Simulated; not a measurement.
**C6H10O2: a spread of methods and bases**

Aim: run C6H10O2 under a spread of inputs, and see what each costs and gives.

Method: the settings change from run to run; program: unnamed code, Gaussian basis.

## 1. The relaxed structure

The geometry comes from an earlier relaxation with PBE0-D4 in a triple-zeta def2 set; it is a stationary point, not always the lowest conformer.

SMILES `COC(=O)C1CCC1`, 18 atoms, charge 0, spin multiplicity 1.

Atoms are counted from 1 here; the program's logs count them from 0.

Bond lengths: C1–O2 1.424 Å, C1–H9 1.091 Å, C1–H10 1.088 Å, C1–H11 1.091 Å, O2–C3 1.340 Å, C3–O4 1.203 Å, C3–C5 1.496 Å, C5–C6 1.545 Å, C5–C8 1.546 Å, C5–H12 1.090 Å, C6–C7 1.538 Å, C6–H13 1.091 Å, C6–H14 1.090 Å, C7–C8 1.538 Å, C7–H15 1.090 Å, C7–H16 1.092 Å, C8–H17 1.091 Å, C8–H18 1.090 Å. Angles: O2–C1–H9 110.6°, O2–C1–H10 105.9°, O2–C1–H11 110.6°, H9–C1–H10 110.5°, H9–C1–H11 108.7°, H10–C1–H11 110.5°, C1–O2–C3 115.2°, O2–C3–O4 123.2°, O2–C3–C5 112.2°, O4–C3–C5 124.6°, C3–C5–C6 116.9°, C3–C5–C8 116.7°, C3–C5–H12 110.4°, C6–C5–C8 87.5°, C6–C5–H12 111.9°, C8–C5–H12 111.7°, C5–C6–C7 88.7°, C5–C6–H13 109.8° and more.

## 2. r2SCAN/def2-mTZVP

This run has atoms shaken by 0.03 Å, density fitting with cc-pVTZ-jkfit, a grid of angular degree 11, rVV10 dispersion.

File in.yaml:

```yaml
crystal:
  periodic: [false, false, false]
  atoms:
    - {symbol: C, position_ang: [0.797627, -2.840865, -1.317669]}
    - {symbol: O, position_ang: [-0.061090, -1.945739, -0.608882]}
    - {symbol: C, position_ang: [0.438166, -0.704255, -0.461584]}
    - {symbol: O, position_ang: [1.567309, -0.429105, -0.681307]}
    - {symbol: C, position_ang: [-0.475846, 0.157773, 0.225926]}
    - {symbol: C, position_ang: [-0.695088, 1.644417, -0.371084]}
    - {symbol: C, position_ang: [-0.736929, 2.158912, 1.107470]}
    - {symbol: C, position_ang: [-0.026391, 0.937007, 1.549829]}
    - {symbol: H, position_ang: [1.716694, -3.001485, -0.694320]}
    - {symbol: H, position_ang: [0.295530, -3.768489, -1.460814]}
    - {symbol: H, position_ang: [1.168064, -2.454043, -2.303543]}
    - {symbol: H, position_ang: [-1.434887, -0.248040, 0.358268]}
    - {symbol: H, position_ang: [0.243116, 1.874843, -0.865234]}
    - {symbol: H, position_ang: [-1.527484, 1.778541, -0.976758]}
    - {symbol: H, position_ang: [-0.277548, 3.121559, 1.230182]}
    - {symbol: H, position_ang: [-1.760606, 2.255321, 1.424056]}
    - {symbol: H, position_ang: [1.100937, 1.008771, 1.515321]}
    - {symbol: H, position_ang: [-0.333266, 0.423451, 2.451573]}
basis:
  gaussian: {orbitals: def2-mTZVP, fitting: {mean_field: cc-pVTZ-jkfit}, final_grid: {core_spheres: 5, valence_spheres: 4, degree: 11}}
hamiltonian: {xc: {name: r2SCAN}, dispersion: rvv10}
```

Run with:

```bash
> dft run in.yaml --threads 2 --pin off --events-out ev --progress --plain --max-ram 32768MiB --backend cpu
```

What it wrote:

```text
Functional definition: r2SCAN+rVV10
  name "r2SCAN+rVV10"
  cite "Furness, Kaplan, Ning, Perdew & Sun, J. Phys. Chem. Lett. 11, 8208 (2020) doi:10.1021/acs.jpclett.0c02405"
  cite "Furness, Kaplan, Ning, Perdew & Sun, J. Phys. Chem. Lett. 11, 9248 (2020) doi:10.1021/acs.jpclett.0c03077"
  cite "Vydrov & Van Voorhis, J. Chem. Phys. 133, 244103 (2010) doi:10.1063/1.3521275"
  cite "Sabatini, Gorni & de Gironcoli, Phys. Rev. B 87, 041108(R) (2013) doi:10.1103/PhysRevB.87.041108"
  cite "Ning et al., Phys. Rev. B 106, 075422 (2022) doi:10.1103/PhysRevB.106.075422"
  parent "r2scan"
  parameter k0 = 0.174
  parameter k1 = 0.065
  parameter a1 = 4.9479
  exchange = r2scan_x(k0 = k0, k1 = k1, a1 = a1)
  correlation = r2scan_c + rvv10(11.95, 0.0093)
932 factors; integrals over basis functions are off by at most 1.6e-1 eV
mean field evaluation 1: about -10457.2328 eV, gradient 8.6e1 eV
mean field evaluation 2: about -10441.5690 eV, gradient 1.2e2 eV
mean field evaluation 4: about -10472.7013 eV, gradient 1.3e1 eV
mean field evaluation 8: about -10473.1572 eV, gradient 1.6e0 eV
mean field evaluation 16: about -10473.1619 eV, gradient 2.8e-3 eV
mean field -10473.16185476 eV, -384.8815991983 hartree, gradient 1.5e-5 eV, S^2 0.000000; 0 other end points of the search recorded, 0 dependent functions left out
reference -10473.16186026 eV, -384.8815994005 hartree; 31, 31 occupied and 161, 161 virtual orbitals, 932 factors
Total energy: -10473.16186026 eV, -384.8815994005 hartree
```

Wall time 6.5 s (2 threads of AMD EPYC 7R13, shared host); peak memory 0.33 GiB.

## 3. revPBE0/cc-pVTZ

Options: density fitting with def2-universal-jkfit, the search for lower states set to off.

File in.yaml:

```yaml
crystal:
  periodic: [false, false, false]
  atoms:
    - {symbol: C, position_ang: [0.838765, -2.833018, -1.325823]}
    - {symbol: O, position_ang: [-0.043344, -1.918428, -0.683805]}
    - {symbol: C, position_ang: [0.470294, -0.704378, -0.442277]}
    - {symbol: O, position_ang: [1.593702, -0.393191, -0.741288]}
    - {symbol: C, position_ang: [-0.508487, 0.199669, 0.237430]}
    - {symbol: C, position_ang: [-0.690512, 1.611177, -0.364614]}
    - {symbol: C, position_ang: [-0.726315, 2.178039, 1.065039]}
    - {symbol: C, position_ang: [-0.032223, 0.888967, 1.537198]}
    - {symbol: H, position_ang: [1.726212, -3.003988, -0.714793]}
    - {symbol: H, position_ang: [0.275629, -3.755849, -1.446470]}
    - {symbol: H, position_ang: [1.152288, -2.446953, -2.296794]}
    - {symbol: H, position_ang: [-1.462688, -0.308911, 0.376359]}
    - {symbol: H, position_ang: [0.218834, 1.909118, -0.889317]}
    - {symbol: H, position_ang: [-1.553762, 1.769772, -1.011740]}
    - {symbol: H, position_ang: [-0.219901, 3.125820, 1.249868]}
    - {symbol: H, position_ang: [-1.747952, 2.246194, 1.444854]}
    - {symbol: H, position_ang: [1.054035, 0.993650, 1.524502]}
    - {symbol: H, position_ang: [-0.344564, 0.442319, 2.481667]}
basis:
  gaussian: {orbitals: cc-pVTZ, fitting: {mean_field: def2-universal-jkfit}}
hamiltonian: {xc: {name: revPBE0}}
scf: {lower_state_search: off}
```

Run with:

```bash
> dft run in.yaml --threads 2 --pin off --events-out ev --progress --plain --max-ram 32768MiB --backend cuda --devices 0, --max-vram 18GiB
```

What it wrote:

```text
Functional definition: revPBE0
  name "revPBE0"
  cite "Zhang & Yang, Phys. Rev. Lett. 80, 890 (1998) doi:10.1103/PhysRevLett.80.890"
  cite "Adamo & Barone, J. Chem. Phys. 110, 6158 (1999) doi:10.1063/1.478522"
  cite "Perdew, Burke & Ernzerhof, Phys. Rev. Lett. 77, 3865 (1996) doi:10.1103/PhysRevLett.77.3865"
  parameter a = 0.25
  parameter kappa = 1.245
  parameter beta = 0.06672455060314922
  exchange = (1 - a)*pbe_x(kappa = kappa, mu = beta*pi^2/3) + a*exact_x
  correlation = pbe_c(beta = beta)
these checks for a lower state are left out or cut short: stability, starts, cluster_reference, orbital_swaps, neighbouring_geometries, increment
784 factors; integrals over basis functions are off by at most 9.3e-1 eV
mean field evaluation 1: about -10466.8183 eV, gradient 7.3e1 eV
mean field evaluation 2: about -10460.0267 eV, gradient 9.4e1 eV
mean field evaluation 4: about -10477.7034 eV, gradient 7.3e0 eV
mean field evaluation 8: about -10477.7924 eV, gradient 4.4e-1 eV
mean field evaluation 16: about -10477.7927 eV, gradient 6.6e-5 eV
mean field -10477.79274213 eV, -385.0517811702 hartree, gradient 2.9e-6 eV, S^2 0.000000; 0 other end points of the search recorded, 0 dependent functions left out
reference -10477.79278605 eV, -385.0517827842 hartree; 31, 31 occupied and 349, 349 virtual orbitals, 784 factors
Total energy: -10477.79278605 eV, -385.0517827842 hartree
Checks for a lower state left out: stability, starts, cluster_reference, orbital_swaps, neighbouring_geometries, increment
```

Run time: 2.8 s. Hardware: 1 × H100 (card shared with other runs) with 2 threads of AMD EPYC 7R13, shared host; peak host memory 0.81 GiB.

## 4. RPA/x2c-TZVPPall

This run has unrestricted orbitals, atoms shaken by 0.03 Å, density fitting with cc-pVTZ-jkfit.

File in.yaml:

```yaml
crystal:
  periodic: [false, false, false]
  atoms:
    - {symbol: C, position_ang: [0.807556, -2.865415, -1.271754]}
    - {symbol: O, position_ang: [-0.103046, -1.949417, -0.699361]}
    - {symbol: C, position_ang: [0.460401, -0.706821, -0.423073]}
    - {symbol: O, position_ang: [1.610032, -0.356212, -0.783991]}
    - {symbol: C, position_ang: [-0.501313, 0.195553, 0.214610]}
    - {symbol: C, position_ang: [-0.733517, 1.583274, -0.403404]}
    - {symbol: C, position_ang: [-0.756290, 2.149223, 1.092348]}
    - {symbol: C, position_ang: [-0.053510, 0.899859, 1.530574]}
    - {symbol: H, position_ang: [1.739706, -2.988456, -0.715363]}
    - {symbol: H, position_ang: [0.234520, -3.714520, -1.442380]}
    - {symbol: H, position_ang: [1.179025, -2.436628, -2.304497]}
    - {symbol: H, position_ang: [-1.478959, -0.239690, 0.367428]}
    - {symbol: H, position_ang: [0.246603, 1.937414, -0.905002]}
    - {symbol: H, position_ang: [-1.543169, 1.808485, -0.966739]}
    - {symbol: H, position_ang: [-0.202158, 3.113756, 1.190473]}
    - {symbol: H, position_ang: [-1.697869, 2.257701, 1.397398]}
    - {symbol: H, position_ang: [1.068607, 1.031625, 1.538025]}
    - {symbol: H, position_ang: [-0.325235, 0.472225, 2.506474]}
basis:
  gaussian: {orbitals: x2c-TZVPPall, fitting: {mean_field: cc-pVTZ-jkfit}}
magnetization: {spin_polarized: true, initial_magnetization: 0}
hamiltonian: {xc: {name: HF}}
correlation: {method: rpa}
```

Same command.

What it wrote:

```text
Functional definition: HF
  name "HF"
  cite "Fock, Z. Phys. 61, 126 (1930) doi:10.1007/BF01340294"
  parent pbe
  exchange = exact_x
  correlation = 0
932 factors; integrals over basis functions are off by at most 7.0e-1 eV
mean field evaluation 1: about -10416.9353 eV, gradient 3.6e1 eV
mean field evaluation 2: about -10421.2648 eV, gradient 2.2e1 eV
mean field evaluation 4: about -10422.9999 eV, gradient 1.9e0 eV
mean field evaluation 8: about -10423.0186 eV, gradient 1.1e-6 eV
mean field -10423.01862190 eV, -383.0388693792 hartree, gradient 1.1e-6 eV, S^2 0.000000; 0 other end points of the search recorded, 0 dependent functions left out
8 core orbitals not correlated: weight in the atoms' cores, before any rotation towards them, 1.000 or more for the frozen orbitals, at most 0.000 for the correlated occupied ones
reference -10423.01862190 eV, -383.0388693792 hartree; 23, 23 occupied and 357, 357 virtual orbitals, 932 factors
Total energy: -10470.12899677 eV, -384.7701437231 hartree
Relativity: scalar
```

It took 3.9 s on 1 × H100 (card shared with other runs) with 2 threads of AMD EPYC 7R13, shared host; peak host memory 1.4 GiB.

⟨S²⟩ 0.000.

## 5. r2SCAN/x2c-TZVPPall

This run has unrestricted orbitals, coordinates scaled by 1.25, the search for lower states set to off.

File in.yaml:

```yaml
crystal:
  periodic: [false, false, false]
  atoms:
    - {symbol: C, position_ang: [1.048456, -3.541273, -1.657278]}
    - {symbol: O, position_ang: [-0.054180, -2.398035, -0.854756]}
    - {symbol: C, position_ang: [0.587868, -0.880473, -0.552846]}
    - {symbol: O, position_ang: [1.992127, -0.491488, -0.926610]}
    - {symbol: C, position_ang: [-0.635609, 0.249587, 0.296788]}
    - {symbol: C, position_ang: [-0.863140, 2.013971, -0.455767]}
    - {symbol: C, position_ang: [-0.907893, 2.722549, 1.331299]}
    - {symbol: C, position_ang: [-0.040279, 1.111209, 1.921498]}
    - {symbol: H, position_ang: [2.157765, -3.754985, -0.893491]}
    - {symbol: H, position_ang: [0.344536, -4.694811, -1.808088]}
    - {symbol: H, position_ang: [1.440361, -3.058691, -2.870992]}
    - {symbol: H, position_ang: [-1.828360, -0.386139, 0.470448]}
    - {symbol: H, position_ang: [0.273543, 2.386398, -1.111646]}
    - {symbol: H, position_ang: [-1.942202, 2.212215, -1.264675]}
    - {symbol: H, position_ang: [-0.274876, 3.907276, 1.562335]}
    - {symbol: H, position_ang: [-2.184940, 2.807743, 1.806067]}
    - {symbol: H, position_ang: [1.317544, 1.242062, 1.905628]}
    - {symbol: H, position_ang: [-0.430705, 0.552899, 3.102084]}
basis:
  gaussian: {orbitals: x2c-TZVPPall}
magnetization: {spin_polarized: true, initial_magnetization: 0}
hamiltonian: {xc: {name: r2SCAN}}
scf: {lower_state_search: off}
output: {forces: true}
```

Launched as before.

What it wrote:

```text
Functional definition: r2SCAN
  name "r2SCAN"
  cite "Furness, Kaplan, Ning, Perdew & Sun, J. Phys. Chem. Lett. 11, 8208 (2020) doi:10.1021/acs.jpclett.0c02405"
  cite "Furness, Kaplan, Ning, Perdew & Sun, J. Phys. Chem. Lett. 11, 9248 (2020) doi:10.1021/acs.jpclett.0c03077"
  parent r2scan
  parameter k0 = 0.174
  parameter k1 = 0.065
  parameter a1 = 4.9479
  exchange = r2scan_x(k0 = k0, k1 = k1, a1 = a1)
  correlation = r2scan_c
these checks for a lower state are left out or cut short: stability, starts, cluster_reference, orbital_swaps, neighbouring_geometries, increment
1972 factors; their error is unknown
mean field evaluation 1: about -10452.9590 eV, gradient 5.1e1 eV
mean field evaluation 2: about -10363.6033 eV, gradient 1.4e2 eV
mean field evaluation 4: about -10462.7578 eV, gradient 2.0e1 eV
mean field evaluation 8: about -10464.2492 eV, gradient 3.7e-1 eV
mean field evaluation 16: about -10464.2013 eV, gradient 4.6e-2 eV
mean field evaluation 32: about -10464.2013 eV, gradient 1.4e-5 eV
mean field -10464.20125401 eV, -384.5523031946 hartree, gradient 6.9e-6 eV, S^2 0.000000; 0 other end points of the search recorded, 0 dependent functions left out
the calculation of the forces begins
reference -10464.20127479 eV, -384.5523039580 hartree; 31, 31 occupied and 357, 357 virtual orbitals, 1972 factors
Total energy: -10464.20127479 eV, -384.5523039580 hartree
Relativity: scalar
Atom 0 at     1.048456    -3.541273    -1.657278 Å, force     0.924405    -0.303718    -0.443153 eV/Å
Atom 1 at    -0.054180    -2.398035    -0.854756 Å, force     3.950181     2.021634    -0.719161 eV/Å
Atom 2 at     0.587868    -0.880473    -0.552846 Å, force     5.401634     0.397804    -1.811384 eV/Å
Atom 3 at     1.992127    -0.491488    -0.926610 Å, force    -9.752645    -2.786893     2.566592 eV/Å
Atom 4 at    -0.635609     0.249587     0.296788 Å, force    -0.819471     0.844468     0.624231 eV/Å
Atom 5 at    -0.863140     2.013971    -0.455767 Å, force     0.811733    -0.086213     0.207123 eV/Å
Atom 6 at    -0.907893     2.722549     1.331299 Å, force    -0.383317    -0.847522    -0.186515 eV/Å
Atom 7 at    -0.040279     1.111209     1.921498 Å, force     0.522508     0.235892    -0.608679 eV/Å
Atom 8 at     2.157765    -3.754985    -0.893491 Å, force    -3.852468     0.911405    -2.371942 eV/Å
Atom 9 at     0.344536    -4.694811    -1.808088 Å, force     2.070309     4.088394     0.688551 eV/Å
Atom 10 at     1.440361    -3.058691    -2.870992 Å, force    -1.488723    -1.382791     4.143725 eV/Å
Atom 11 at    -1.828360    -0.386139     0.470448 Å, force     3.991104     1.954038    -0.646188 eV/Å
Atom 12 at     0.273543     2.386398    -1.111646 Å, force    -3.700719    -1.295947     2.257877 eV/Å
Atom 13 at    -1.942202     2.212215    -1.264675 Å, force     3.440594    -0.753030     2.774073 eV/Å
Atom 14 at    -0.274876     3.907276     1.562335 Å, force    -1.909659    -3.988925    -0.855089 eV/Å
Atom 15 at    -2.184940     2.807743     1.806067 Å, force     4.185080    -0.396618    -1.600881 eV/Å
Atom 16 at     1.317544     1.242062     1.905628 Å, force    -4.504033    -0.416593    -0.069525 eV/Å
Atom 17 at    -0.430705     0.552899     3.102084 Å, force     1.113487     1.804616    -3.949653 eV/Å
Dipole moment:    -0.352309    -0.010738     0.131234 e Å
Checks for a lower state left out: stability, starts, cluster_reference, orbital_swaps, neighbouring_geometries, increment
```

It took 7.5 s on 1 × H100 (card shared with other runs) with 2 threads of AMD EPYC 7R13, shared host; peak host memory 0.96 GiB.

Largest force 10.463 eV/Å, dipole 1.81 D, ⟨S²⟩ 0.000.

## 6. B3LYP/cc-pVDZ

Set apart from the defaults: coordinates scaled by 1.25, a point charge of -1.00 e beside it, the search for lower states set to full.

in.yaml, as its differences from that of step 5:

```diff
@@ -22,6 +22,5 @@
 basis:
-  gaussian: {orbitals: x2c-TZVPPall}
-magnetization: {spin_polarized: true, initial_magnetization: 0}
-hamiltonian: {xc: {name: r2SCAN}}
-scf: {lower_state_search: off}
+  gaussian: {orbitals: cc-pVDZ, point_charges: [{charge: -1.00, position_ang: [6.033, -0.786, -0.114]}]}
+hamiltonian: {xc: {name: B3LYP}}
+scf: {lower_state_search: full}
 output: {forces: true}
```

Run with:

```bash
> dft run in.yaml --threads 2 --pin off --events-out ev --progress --plain --max-ram 32768MiB --backend cpu
```

What it wrote:

```text
Functional definition: B3LYP
  name "B3LYP"
  cite "Stephens, Devlin, Chabalowski & Frisch, J. Phys. Chem. 98, 11623 (1994) doi:10.1021/j100096a001"
  cite "Becke, Phys. Rev. A 38, 3098 (1988) doi:10.1103/PhysRevA.38.3098"
  cite "Lee, Yang & Parr, Phys. Rev. B 37, 785 (1988) doi:10.1103/PhysRevB.37.785"
  cite "Vosko, Wilk & Nusair, Can. J. Phys. 58, 1200 (1980) doi:10.1139/p80-159"
  parameter a0 = 0.2
  parameter ax = 0.72
  parameter ac = 0.81
  exchange = (1 - a0 - ax)*slater_x + ax*b88_x + a0*exact_x
  correlation = (1 - ac)*vwn_rpa_c + ac*lyp_c
1495 factors; integrals over basis functions are off by at most 1.2e-3 eV
mean field evaluation 1: about -10453.4716 eV, gradient 6.1e1 eV
mean field evaluation 2: about -10453.6752 eV, gradient 6.0e1 eV
mean field evaluation 4: about -10456.8226 eV, gradient 4.5e1 eV
mean field evaluation 8: about -10461.6151 eV, gradient 1.0e0 eV
mean field evaluation 16: about -10461.6230 eV, gradient 3.3e-3 eV
mean field -10461.62296351 eV, -384.4575527661 hartree, gradient 2.3e-5 eV, S^2 0.000000; 0 other end points of the search recorded, 0 dependent functions left out
the calculation of the forces begins
reference -10461.62329131 eV, -384.4575648127 hartree; 31, 31 occupied and 131, 131 virtual orbitals, 1495 factors
Total energy: -10461.62329131 eV, -384.4575648127 hartree
Atom 0 at     1.048456    -3.541273    -1.657278 Å, force     0.941748    -0.114087    -0.281637 eV/Å
Atom 1 at    -0.054180    -2.398035    -0.854756 Å, force     3.774834     1.944084    -0.713037 eV/Å
Atom 2 at     0.587868    -0.880473    -0.552846 Å, force     5.971577     0.497228    -1.992159 eV/Å
Atom 3 at     1.992127    -0.491488    -0.926610 Å, force   -10.313743    -2.824245     2.651663 eV/Å
Atom 4 at    -0.635609     0.249587     0.296788 Å, force    -0.712468     0.804695     0.615714 eV/Å
Atom 5 at    -0.863140     2.013971    -0.455767 Å, force     0.819727    -0.182330     0.306711 eV/Å
Atom 6 at    -0.907893     2.722549     1.331299 Å, force    -0.304833    -0.899322    -0.210570 eV/Å
Atom 7 at    -0.040279     1.111209     1.921498 Å, force     0.517070     0.233010    -0.719313 eV/Å
Atom 8 at     2.157765    -3.754985    -0.893491 Å, force    -3.744863     0.926069    -2.371860 eV/Å
Atom 9 at     0.344536    -4.694811    -1.808088 Å, force     1.983318     3.954002     0.649568 eV/Å
Atom 10 at     1.440361    -3.058691    -2.870992 Å, force    -1.425696    -1.381388     4.054209 eV/Å
Atom 11 at    -1.828360    -0.386139     0.470448 Å, force     3.892789     1.937464    -0.630778 eV/Å
Atom 12 at     0.273543     2.386398    -1.111646 Å, force    -3.632667    -1.282096     2.215374 eV/Å
Atom 13 at    -1.942202     2.212215    -1.264675 Å, force     3.336986    -0.702918     2.702318 eV/Å
Atom 14 at    -0.274876     3.907276     1.562335 Å, force    -1.876733    -3.879442    -0.830231 eV/Å
Atom 15 at    -2.184940     2.807743     1.806067 Å, force     4.050722    -0.348352    -1.550529 eV/Å
Atom 16 at     1.317544     1.242062     1.905628 Å, force    -4.429081    -0.435793    -0.076677 eV/Å
Atom 17 at    -0.430705     0.552899     3.102084 Å, force     1.069428     1.785257    -3.848215 eV/Å
Dipole moment:     0.066016    -0.081200     0.077489 e Å
```

Run time: 5.5 s. Hardware: 2 threads of AMD EPYC 7R13, shared host; peak memory 0.43 GiB.

Largest force 11.017 eV/Å, dipole 0.63 D.

[end of part 1 of 2]
